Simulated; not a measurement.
This script for a test of the smearing width of ScBPt₃, space group Pm-3m with the program's Python interface holds a mistake.

Script `scbpt3.py`:
```python
import dft as az
from tabulate import tabulate


def main() -> None:
    scbpt3 = (
        az.Lattice.cubic(4.26216)
        .space_group(221)
        .atom("Sc", [0.0, 0.0, 0.0])
        .atom("B", [0.5, 0.5, 0.5])
        .atom("Pt", [0.0, 0.5, 0.5])
    )

    model = (
        scbpt3.calculation()
        .functional("LDA")
        .basis(30 * az.bohr)
        .kpoints(6)
        .stress()
    )

    rows = []
    for value in [0.3, 0.2, 0.1, 0.05]:
        summary = model.occupations("methfessel_paxton", width=value).run(threads=1).report
        rows.append((value, summary["free_energy_ev"] / len(summary["lattice"]["sites"]), summary["n_iterations"], sum(summary["stress_gpa"][i][i] for i in range(3)) / 3, summary["n_kpoints"]))

    print(tabulate(rows, headers=["width (eV)", "F/atom (eV)", "iterations", "P (GPa)", "k-points"], floatfmt=".4f", tablefmt="simple"))

    for row in rows[:-1]:
        shift = 1000 * (row[1] - rows[-1][1])
        print(f"{row[0]}: {shift:+.2f} meV/atom" + ("  (within 2 meV)" if abs(shift) < 2 else ""))


if __name__ == "__main__":
    main()
```

Output of `python scbpt3.py`:
```text
Traceback (most recent call last):
  File "scbpt3.py", line 35, in <module>
    main()
    ~~~~^^
  File "scbpt3.py", line 17, in main
    .basis(30 * az.bohr)
     ~~~~~^^^^^^^^^^^^^^
  ...
dft.errors.InputError: .basis: cutoff is an energy (a number in eV, or e.g. 30 * az.Ry), got a length: Length(angstrom=15.87531632709)
```
(Library frames cut from the traceback.)

Why does it end like this?

The fault: the cutoff is given as a length, not an energy. Mended:

```diff
--- before
+++ after
@@ -16,3 +16,3 @@
         .functional("LDA")
-        .basis(30 * az.bohr)
+        .basis(35 * az.Ry)
         .kpoints(6)
```

The mended script runs so:

`python scbpt3.py` gives:
```text
  width (eV)    F/atom (eV)    iterations    P (GPa)    k-points
------------  -------------  ------------  ---------  ----------
      0.3000     -7795.3455             6   -11.6891          20
      0.2000     -7795.3466             6   -11.7049          20
      0.1000     -7795.3472             6   -11.6859          20
      0.0500     -7795.3471             6   -11.6607          20
0.3: +1.60 meV/atom  (within 2 meV)
0.2: +0.48 meV/atom  (within 2 meV)
0.1: -0.15 meV/atom  (within 2 meV)
```

What to keep in mind:
- For a metal this k-point mesh is coarse: on a finer one energies can move by several to tens of meV an atom and pressures by half a GPa or more, differences at one mesh by less.
- The narrowest width needs the finest mesh, so the last row is no converged reference.
- Pressure is positive in compression.
- Spin-orbit coupling, which matters for elements this heavy, is left out.
- At these settings the cell as given stands under about -12 GPa, so it isn't at this functional's equilibrium volume.
- This cell is a computed structure, which may not be the phase found in nature.
- Timing: 16 s on 1 thread of Arm Neoverse V1 (shared host), peak memory 0.44 GiB.
